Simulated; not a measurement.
**Ca in [Ar] 4s2: an all-electron calculation**

Wanted: eigenvalues, radial structure and energy terms of neutral calcium.

The numbers are computed with a radial shooting solver on a logarithmic mesh, Libxc functionals (scalar-relativistic Kohn-Sham, r2SCAN, spin-unpolarised, spherical densities, finite nucleus), except any that are marked as measured or tabulated.

### 1 The atom as given

```
element            : calcium (Z = 20)
charge             : 0
electrons          : 20
configuration      : [Ar] 4s2
nuclear rms radius : 3.4776 fm
```

The outer shells:

Ca
```
[Ar] core
4s [↑↓]
```

### 2 The calculation

Settings of this run:

```text
Z 20
configuration [Ar] 4s2 3d0 4p0 5s0 4f0
relativity scalar-relativistic
functional r2scan,r2scan
spin unpolarised
nucleus finite rms 3.4776 fm
c 137.035999084
```

Started as:

```
$ python run_ks.py task.json out
```

This one command runs every case of the session in turn.

What does the calculation give?

**Answer**, as computed:

```
                        quantity                value
                    total energy   -680.51084 hartree
exchange-correlation share of it               5.31 %
                            −T/E               1.0068
          highest occupied level        4s, -3.832 eV
    most extended occupied level  4s, <r> = 4.08 bohr
 radius at density 0.001 e/bohr³            5.13 bohr
    maxima of the radial density                    3
         ionisation energy, NIST      6.113 (exp.) eV
```

4 principal shells are occupied and 3 maxima appear in the radial density; where shells overlap, one shows as a shoulder or not at all. Relativity lifts −T/E to 1.007. The top level binds by 3.832 eV, 63 % of the NIST ionisation energy of 6.113 eV; the potential of a semilocal functional falls off too fast, so its top eigenvalue is too shallow. 

**Sources of the measured values.**

NIST reports: ionisation energy of Ca 6.11316 eV.

Run time: the run behind this took 0.13 s of wall time on one thread of Arm Neoverse N1. The host was shared with other jobs, which can slow a run.
